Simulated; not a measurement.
**C: compression at zero temperature**

Aim: relax C at pressures from -3 to 60 GPa within the symmetry of the start, and follow volume, cell shape and gap.

Program: an electronic-structure code. Level of theory: DFT LDA, scalar-relativistic, plane waves, PAW. These are calculated values, not measurements.

1 further run of the same task is left out (set aside as unsound or not needed).

### Step 1. The structure to begin with

Symmetry: R-3m, No. 166, trigonal system. Conventional cell: a = 2.445 Å, b = 2.445 Å, c = 9.989 Å, α = 90.00°, β = 90.00°, γ = 120.00°. C (site symmetry 3m) has 3 C at 1.41 Å as nearest neighbours.

As a file:

```cif
data_structure
_symmetry_space_group_name_H-M 'P 1'
_symmetry_Int_Tables_number 1
_cell_length_a 2.4449
_cell_length_b 2.4449
_cell_length_c 3.6158
_cell_angle_alpha 109.736
_cell_angle_beta 109.736
_cell_angle_gamma 60.000
_cell_volume 17.24
loop_
_atom_site_label
_atom_site_type_symbol
_atom_site_fract_x
_atom_site_fract_y
_atom_site_fract_z
_atom_site_occupancy
C1 C 0.83338 0.83338 0.00015 1
C2 C 0.16662 0.16662 0.99985 1
```

It goes back to an entry of the Materials Project, which need not be the stable form.

It is the result of an earlier relaxation at this level (volume 8.62 Å³/atom; gap on the mesh: 0.65 eV).

### Step 2. Seeking the band edges

Input file input.yaml:

```yaml
crystal:
  lattice:
    - [2.1172982844, -1.2224340469, -0.0115975247]
    - [2.1172982844, 1.2224340469, -0.0115975247]
    - [-1.3916690928, 0.0, 3.3373019203]
  atoms:
    - { symbol: C, position: [0.8333830096, 0.8333830096, 0.0001497828] }
    - { symbol: C, position: [0.1666169904, 0.1666169904, 0.9998502172] }
basis:
  ecutwfc: 420
kpoints:
  mp_grid: { grid: [14, 14, 8] }
  band_path: { path: [VBM, CBM], npoints: 2 }
hamiltonian:
  xc: lda
scf:
  occupations: { method: gaussian, width: 0.02 }
output:
  forces: true
  stress: true
  eigenvalues: true
checkpoint:
  read: start.run
  write: ck
  compress: false
  write_wavefunctions: false
  write_every: 100000
```

Run with:

```console
$ dft run input.yaml --threads 1 --pin off --max-ram 2560MiB --backend cpu --events-out ev --progress --plain --runs-dir out
```

What it wrote, shortened:

```text
[...]
SCF converged after 6 iterations
Free energy (F): -485.967440 eV
[...]
E sigma→0 (E₀):  -485.967440 eV
Fermi energy:    7.031620 eV
[...]
--- Forces (eV/Å), atoms counted from 1 ---
  atom   1  C     -0.00010334    -0.00000000    -0.00003987
  atom   2  C      0.00010334     0.00000000     0.00003987
[...]
--- Stress (GPa, compression-positive) ---
        0.002866      -0.000000      -0.002349
       -0.000000       0.002703       0.000000
       -0.002349       0.000000      -0.010989
  P = ⅓ Tr σ = -0.0018 GPa (-0.018 kbar)
--- Band table (eV; the first three rows and the last of 429) ---
  k-point 0: bands = ["-12.6747", "0.2974", "3.9905", "3.9906", "10.8366", "15.4773", "15.4773", "18.4938"]
[...]
```

Wall time 6.6 s (1 thread of Oxide Virtual Turin-like (Zen 5), shared host); peak memory 0.38 GiB.

start.run is the saved state of the run that this one goes on from.

Off the mesh the bands overlap: the crystal is a metal here.

### Step 3. Relaxing at -3 GPa

Input file input.yaml:

```yaml
crystal:
  lattice:
    - [2.1373555547, -1.2340142244, -0.0117073886]
    - [2.1373555547, 1.2340142244, -0.0117073886]
    - [-1.4048524422, 0.0, 3.3689163447]
  atoms:
    - { symbol: C, position: [0.8333830096, 0.8333830096, 0.0001497828] }
    - { symbol: C, position: [0.1666169904, 0.1666169904, 0.9998502172] }
basis:
  ecutwfc: 420
kpoints:
  mp_grid: { grid: [14, 14, 8] }
hamiltonian:
  xc: lda
scf:
  occupations: { method: gaussian, width: 0.02 }
output:
  forces: true
  stress: true
  eigenvalues: true
relax:
  adjacent_minimum: "off"
  f_tol: 0.008
  max_steps: 50
  cell: { stress_tol: 0.08, p_target: -3.0 }
```

Run with:

```console
$ dft run input.yaml --threads 1 --pin off --max-ram 2560MiB --backend cpu --events-out ev --progress --plain --runs-dir out
```

What it wrote:

```text
Warning: RAYON_NUM_THREADS=1 ignored (pool sized by the plan → 1); use --threads N
Engine: dft, x86_64-unknown-linux-gnu
Pseudopotentials: kind: paw
Pseudopotential: C, paw, valence charge 4, recommended cutoff 420 eV (normal), C.paw
Functional definition: SPW92
  exchange = slater_x
  correlation = pw_c
Crystal: 2 atoms, lattice volume = 17.731 Å³
Basis set: ecut = 420 eV, 341 PW (Γ)
Bands: 8, of which v1, the nominal top of the filled ones, is band 4 counted from 1 (3 counted from 0)
Symmetry: 4 space group operations
Space group: C2/m (ITA 12), of the structure as read, at distance tolerance 2.6e-5 Å
k-points: 429 of 1568
Non-local potential: C, projectors of the file, l = 0: 2, l = 1: 2, l = 2: 1
PAW form: soft (Blöchl's): semilocal exchange-correlation on the pseudo side does not see the compensation charge
PAW frozen core: C, regenerated for the run's functional, and the local potential with it (the file was generated under x = pbe(κ = 0.804, μ = 0.2195149727645171), c = pbe(β = 0.06672455060314922))
PAW one-centre angular grid: C, 110 points (default); XC on 64 Gauss nodes
Initial density: superposition of atomic densities (neutral atoms: chi_scale 0, normalization atom), corrected by the library's trained network
Initial wavefunctions: pseudopotential atomic-orbital guess
Functional: x = slater, c = lda
SCF iter   1: F=—  HF=-485.955217 eV  |F-HF|=—  |Δ(HF+E_count)|=         —  Δρ=5.90e-3  dr2=2.10e-3  ethr=1.77e-3  ⟨swp⟩=5.0  Hψ=22814  notcnv=0
preconditioner: auto → none  [insulator: Δε(μ)=0.646 eV  Ē_g=18.134 eV  σ=0.020 eV  W_gap=1.00  n_scr=2 (ndim 8)  ℏωp=24.9 eV  f_vac=0.001  D(μ)=0.00/eV (n_scr^D=0)  ε∞_Penn≈2.9]
SCF iter   2: F=—  HF=-485.955155 eV  |F-HF|=—  |Δ(HF+E_count)|=   6.20e-5  Δρ=2.87e-3  dr2=4.98e-4  ethr=2.62e-5  ⟨swp⟩=2.1  Hψ=7625  notcnv=0
SCF iter   3: F=—  HF=-485.955072 eV  |F-HF|=—  |Δ(HF+E_count)|=   8.31e-5  Δρ=2.08e-4  dr2=9.80e-6  ethr=6.22e-6  ⟨swp⟩=1.0  Hψ=3432  notcnv=0
SCF iter   4: F=—  HF=-485.955068 eV  |F-HF|=—  |Δ(HF+E_count)|=   3.74e-6  Δρ=8.83e-5  dr2=1.96e-6  ethr=1.22e-7  ⟨swp⟩=2.0  Hψ=4609  notcnv=0
iter 5 did not close the SCF: its close was put off for the readings that it lacked (scf_convergence_deferred on its scf_iter line)
SCF iter   5: F=-485.955068 eV  HF=-485.955068 eV  |F-HF|=2.74e-8  |Δ(HF+E_count)|=   8.74e-7  Δρ=1.65e-5  dr2=4.04e-8  ethr=2.45e-8  ⟨swp⟩=2.1  Hψ=5012  notcnv=0
SCF iter   6: F=-485.955068 eV  HF=-485.955068 eV  |F-HF|=1.88e-9  |Δ(HF+E_count)|=   1.69e-8  Δρ=4.43e-6  dr2=2.73e-9  ethr=5.05e-10  ⟨swp⟩=2.8  Hψ=11968  notcnv=0
SCF 1 converged in 6 iterations: F = -485.955068 eV  dr2 = 2.73e-9
relax step   1: F+E_penalty+E_count = -485.95506760 eV  Δ(F+E_penalty+E_count) = +0.000e0 eV  max|allowed force component| = 6.388e-4 eV/Å  Δτ_max = 0.0000 Å  P = -7.862 GPa  Ω = 17.731 Å³  (6 SCF iters, dr2 threshold 1.00e-7 eV, accepted)
[... from here on, the SCF cycles and remarks between the steps are left out, and one step in 2 is shown ...]
relax step   2: F+E_penalty+E_count = -485.95597572 eV  Δ(F+E_penalty+E_count) = -9.081e-4 eV  max|allowed force component| = 8.176e-3 eV/Å  Δτ_max = 0.0000 Å  P = -4.354 GPa  Ω = 18.359 Å³  energy of the carried Pulay correction = -3.272e-3 eV  (5 SCF iters, dr2 threshold 2.00e-7 eV, accepted)
relax step   4: F+E_penalty+E_count = -485.94530519 eV  Δ(F+E_penalty+E_count) = +2.014e-3 eV  max|allowed force component| = 1.713e-3 eV/Å  Δτ_max = 0.0002 Å  P = -2.931 GPa  Ω = 18.949 Å³  energy of the carried Pulay correction = -6.204e-3 eV  (4 SCF iters, dr2 threshold 1.44e-7 eV, accepted)
relax step   6: F+E_penalty+E_count = -485.95790366 eV  Δ(F+E_penalty+E_count) = -1.280e-2 eV  max|allowed force component| = 7.169e-4 eV/Å  Δτ_max = 0.0000 Å  P = -2.272 GPa  Ω = 18.958 Å³  stress off target by 1.67e0 GPa  SCF on the basis re-selected at this cell (its energy is not comparable with the rows above)  (5 SCF iters)
relax step   8: F+E_penalty+E_count = -485.92766529 eV  Δ(F+E_penalty+E_count) = +1.717e-2 eV  max|allowed force component| = 7.026e-4 eV/Å  Δτ_max = 0.0001 Å  P = -2.815 GPa  Ω = 20.662 Å³  energy of the carried Pulay correction = -1.012e-2 eV  (5 SCF iters, dr2 threshold 2.00e-7 eV, accepted)
relax step  10: F+E_penalty+E_count = -485.91532781 eV  Δ(F+E_penalty+E_count) = +1.357e-4 eV  max|allowed force component| = 3.502e-3 eV/Å  Δτ_max = 0.0001 Å  P = -3.159 GPa  Ω = 21.168 Å³  energy of the carried Pulay correction = -1.414e-2 eV  (4 SCF iters, dr2 threshold 7.47e-8 eV, accepted)
relax step  12: F+E_penalty+E_count = -485.93965168 eV  Δ(F+E_penalty+E_count) = -2.417e-2 eV  max|allowed force component| = 1.292e-3 eV/Å  Δτ_max = 0.0000 Å  P = -2.496 GPa  Ω = 21.163 Å³  stress off target by 1.89e0 GPa  SCF on the basis re-selected at this cell (its energy is not comparable with the rows above)  (6 SCF iters)
relax step  14: F+E_penalty+E_count = -485.91585539 eV  Δ(F+E_penalty+E_count) = +1.319e-2 eV  max|allowed force component| = 4.996e-4 eV/Å  Δτ_max = 0.0000 Å  P = -2.568 GPa  Ω = 22.916 Å³  energy of the carried Pulay correction = -9.237e-3 eV  (5 SCF iters, dr2 threshold 2.00e-7 eV, accepted)
relax step  16: F+E_penalty+E_count = -485.88727229 eV  Δ(F+E_penalty+E_count) = +1.074e-2 eV  max|allowed force component| = 5.636e-5 eV/Å  Δτ_max = 0.0000 Å  P = -3.010 GPa  Ω = 24.230 Å³  energy of the carried Pulay correction = -1.916e-2 eV  (4 SCF iters, dr2 threshold 2.00e-7 eV, accepted)
relax step  18: F+E_penalty+E_count = -485.91838431 eV  Δ(F+E_penalty+E_count) = +6.414e-3 eV  max|allowed force component| = 5.981e-4 eV/Å  Δτ_max = 0.0000 Å  P = -2.385 GPa  Ω = 25.106 Å³  energy of the carried Pulay correction = -3.160e-3 eV  (5 SCF iters, dr2 threshold 2.00e-7 eV, accepted)
relax step  20: F+E_penalty+E_count = -485.89847116 eV  Δ(F+E_penalty+E_count) = +1.180e-2 eV  max|allowed force component| = 5.148e-4 eV/Å  Δτ_max = 0.0000 Å  P = -2.764 GPa  Ω = 26.828 Å³  energy of the carried Pulay correction = -9.144e-3 eV  (5 SCF iters, dr2 threshold 2.00e-7 eV, accepted)
relax step  22: F+E_penalty+E_count = -485.88224099 eV  Δ(F+E_penalty+E_count) = -6.575e-7 eV  max|allowed force component| = 1.499e-3 eV/Å  Δτ_max = 0.0000 Å  P = -3.013 GPa  Ω = 27.693 Å³  energy of the carried Pulay correction = -1.205e-2 eV  (2 SCF iters, dr2 threshold 2.48e-8 eV, accepted)
relax step  24: F+E_penalty+E_count = -485.91519743 eV  Δ(F+E_penalty+E_count) = +4.365e-3 eV  max|allowed force component| = 5.108e-3 eV/Å  Δτ_max = 0.0001 Å  P = -1.917 GPa  Ω = 28.580 Å³  energy of the carried Pulay correction = -2.794e-3 eV  (6 SCF iters, dr2 threshold 2.00e-7 eV, accepted)
relax step  26: F+E_penalty+E_count = -485.90073844 eV  Δ(F+E_penalty+E_count) = +8.164e-3 eV  max|allowed force component| = 5.588e-3 eV/Å  Δτ_max = 0.0002 Å  P = -2.448 GPa  Ω = 30.311 Å³  energy of the carried Pulay correction = -8.062e-3 eV  (5 SCF iters, dr2 threshold 2.00e-7 eV, accepted)
relax step  28: F+E_penalty+E_count = -485.87361660 eV  Δ(F+E_penalty+E_count) = +1.524e-2 eV  max|allowed force component| = 2.215e-3 eV/Å  Δτ_max = 0.0001 Å  P = -2.972 GPa  Ω = 32.034 Å³  energy of the carried Pulay correction = -1.311e-2 eV  (5 SCF iters, dr2 threshold 2.00e-7 eV, accepted)
relax step  30: F+E_penalty+E_count = -485.91760945 eV  Δ(F+E_penalty+E_count) = -4.640e-2 eV  max|allowed force component| = 1.354e-3 eV/Å  Δτ_max = 0.0000 Å  P = -1.659 GPa  Ω = 32.147 Å³  stress off target by 2.98e0 GPa  SCF on the basis re-selected at this cell (its energy is not comparable with the rows above)  (6 SCF iters)
relax step  32: F+E_penalty+E_count = -485.90963282 eV  Δ(F+E_penalty+E_count) = +4.509e-3 eV  max|allowed force component| = 5.773e-3 eV/Å  Δτ_max = 0.0000 Å  P = -2.027 GPa  Ω = 33.908 Å³  energy of the carried Pulay correction = -4.739e-3 eV  (5 SCF iters, dr2 threshold 2.00e-7 eV, accepted)
relax step  34: F+E_penalty+E_count = -485.89471263 eV  Δ(F+E_penalty+E_count) = +8.612e-3 eV  max|allowed force component| = 3.819e-3 eV/Å  Δτ_max = 0.0000 Å  P = -2.362 GPa  Ω = 35.667 Å³  energy of the carried Pulay correction = -9.304e-3 eV  (5 SCF iters, dr2 threshold 2.00e-7 eV, accepted)
relax step  36: F+E_penalty+E_count = -485.86892396 eV  Δ(F+E_penalty+E_count) = +1.444e-2 eV  max|allowed force component| = 1.681e-3 eV/Å  Δτ_max = 0.0000 Å  P = -2.905 GPa  Ω = 37.394 Å³  energy of the carried Pulay correction = -1.362e-2 eV  (6 SCF iters, dr2 threshold 2.00e-7 eV, accepted)
relax step  38: F+E_penalty+E_count = -485.86064166 eV  Δ(F+E_penalty+E_count) = -1.131e-3 eV  max|allowed force component| = 1.972e-4 eV/Å  Δτ_max = 0.0000 Å  P = -3.006 GPa  Ω = 37.808 Å³  energy of the carried Pulay correction = -1.464e-2 eV  (5 SCF iters, accepted)
relax step  40: F+E_penalty+E_count = -485.91332295 eV  Δ(F+E_penalty+E_count) = +3.315e-3 eV  max|allowed force component| = 5.647e-3 eV/Å  Δτ_max = 0.0001 Å  P = -1.905 GPa  Ω = 38.702 Å³  energy of the carried Pulay correction = -2.217e-3 eV  (6 SCF iters, dr2 threshold 2.00e-7 eV, accepted)
relax step  42: F+E_penalty+E_count = -485.90430596 eV  Δ(F+E_penalty+E_count) = +4.856e-3 eV  max|allowed force component| = 4.025e-3 eV/Å  Δτ_max = 0.0001 Å  P = -2.167 GPa  Ω = 40.473 Å³  energy of the carried Pulay correction = -7.576e-3 eV  (6 SCF iters, dr2 threshold 2.00e-7 eV, accepted)
relax step  44: F+E_penalty+E_count = -485.89030508 eV  Δ(F+E_penalty+E_count) = +7.888e-3 eV  max|allowed force component| = 3.649e-3 eV/Å  Δτ_max = 0.0001 Å  P = -2.302 GPa  Ω = 42.208 Å³  energy of the carried Pulay correction = -1.426e-2 eV  (6 SCF iters, dr2 threshold 2.00e-7 eV, accepted)
relax step  46: F+E_penalty+E_count = -485.86723062 eV  Δ(F+E_penalty+E_count) = +1.279e-2 eV  max|allowed force component| = 2.362e-3 eV/Å  Δτ_max = 0.0000 Å  P = -2.651 GPa  Ω = 43.995 Å³  energy of the carried Pulay correction = -2.257e-2 eV  (6 SCF iters, dr2 threshold 2.00e-7 eV, accepted)
relax step  48: F+E_penalty+E_count = -485.83488551 eV  Δ(F+E_penalty+E_count) = +1.766e-2 eV  max|allowed force component| = 1.198e-3 eV/Å  Δτ_max = 0.0000 Å  P = -2.997 GPa  Ω = 45.686 Å³  energy of the carried Pulay correction = -3.026e-2 eV  (6 SCF iters, dr2 threshold 2.00e-7 eV, accepted)
relax step  50: F+E_penalty+E_count = -485.91220184 eV  Δ(F+E_penalty+E_count) = +2.112e-3 eV  max|allowed force component| = 1.001e-3 eV/Å  Δτ_max = 0.0000 Å  P = -1.917 GPa  Ω = 46.553 Å³  energy of the carried Pulay correction = -1.774e-3 eV  (7 SCF iters, accepted)
Step failed. What follows is not a result of the run: it is the report of the last solve that finished, which converged after 7 SCF iterations.
Free energy (F): -485.912202 eV
Harris-Foulkes:  -485.912202 eV  (|F-HF|=8.75e-12)
Internal energy: -485.912202 eV  (E = F + TS)
E sigma→0 (E₀):  -485.912202 eV
Fermi energy:    -0.257888 eV
--- Per-component energies (eV) ---
  E_band       = -74.727646
  E_kinetic    = 181.989702
  E_local      = -1271.186865  (includes V_loc(G=0)·N_el)
  E_nonlocal   = 56.840102
  E_hartree    = 545.509879
  E_xc         = -94.932634
  E_vxc        = -118.019080  (∫ρ·V_xc dr)
  E_paw        = -183.809999  (= ΣΔE_a)
  E_vpaw       = -15.371199  (= ΣTr[D̂ρ^β])
  E_aug_tail   = 0.000021  (compensation charges beyond the density's cutoff)
  E_ewald      = 279.551928
  E_core_change = 0.125665  (= ΣΔE_core)
  E_smearing   = -0.000000  (= −TS)
  E_closure    = -0.000000  (closes the sum)
  Σ components = -485.912202   (vs F -485.912202, Δ=0.00e0)
--- Forces (eV/Å), atoms counted from 1 ---
  atom   1  C     -0.00000092    -0.00000000    -0.00100068
  atom   2  C      0.00000092     0.00000000     0.00100068
  max |Σ_I F_I| component: 2.17e-19 eV/Å
--- Stress (GPa, compression-positive) ---
       -3.129331      -0.000000       0.013914
       -0.000000      -3.129548      -0.000000
        0.013914      -0.000000      -0.414092
  P = ⅓ Tr σ = -2.2243 GPa (-22.243 kbar)
--- Band table (eV; the first three rows and the last of 429) ---
  k-point 0: bands = ["-19.6108", "-7.9414", "-3.2766", "-3.2766", "2.9430", "5.0708", "6.5582", "8.0821"]
  k-point 1: bands = ["-19.6108", "-7.9413", "-3.2763", "-3.2763", "2.9845", "4.8607", "6.8277", "8.0823"]
  k-point 2: bands = ["-19.6108", "-7.9414", "-3.2763", "-3.2763", "3.1066", "4.4585", "7.3975", "8.0819"]
  k-point 428: bands = ["-14.3080", "-13.4521", "-6.6844", "-2.6159", "1.3915", "7.2834", "10.8989", "10.9899"]
End of that report.
Error: variable-cell relaxation did not converge after 50 `relax_step` rows, as none of its last 7 fresh-basis SCF(s) at a relaxed cell met both thresholds with a finite energy. The last misses `relax.cell.stress_tol`: largest allowed force component 1.02e-3 eV/Å (`relax.f_tol` 8.00e-3 eV/Å), stress off the target on the free part of the cell 3.00e0 GPa (`relax.cell.stress_tol` 8.00e-2 GPa), F+E_penalty+E_count -485.91431409 eV. The closest is row 6, whose structure comes with this error. Larger ratio of force or stress to its threshold at each such SCF whose figures are numbers: 20.905, 23.571, 31.765, 35.975, 37.257, 37.478, 37.495. The dense FFT grid had 18×18×25 points at the cell where the steps before the first such SCF started and, at each such SCF in turn, 18×18×27, 18×18×30, 18×18×36, 18×18×40, 18×18×45, 18×18×50, 18×18×60, so 7 of them had another grid than the one listed just before. After the last such SCF `relax.max_steps` ran out. If the threshold ratios fall while the rows' cell is stable, continue in a new run from this error's structure with a larger `relax.max_steps`. Ratios that fall only as the cell collapses won't converge, and for ratios that don't fall see `relax.cell`. Where this run's directory can be resumed (`checkpoint.write`), a resume goes on for up to `relax.max_steps` more
  cell:  # Å, volume = 18.9576 Å³
    - [2.122453877622583, -1.2254181363963903, -0.011676100108676608]
    - [2.122453877622583, 1.2254181363963903, -0.011676100108676604]
    - [-1.393457265740492, 4.12440108177386e-18, 3.6521116900403956]
  atoms:
    - { symbol: C, position: [0.8333498252519445, 0.8333498252519445, 4.941403018969993e-5] }
    - { symbol: C, position: [0.1666501747480558, 0.1666501747480558, 0.9999505859698102] }
```

Wall time 5.5 min (1 thread of Oxide Virtual Turin-like (Zen 5), shared host); peak memory 0.5 GiB.

The run did not reach its result, so its numbers are not used.

(Continued in part 2 of 4.)
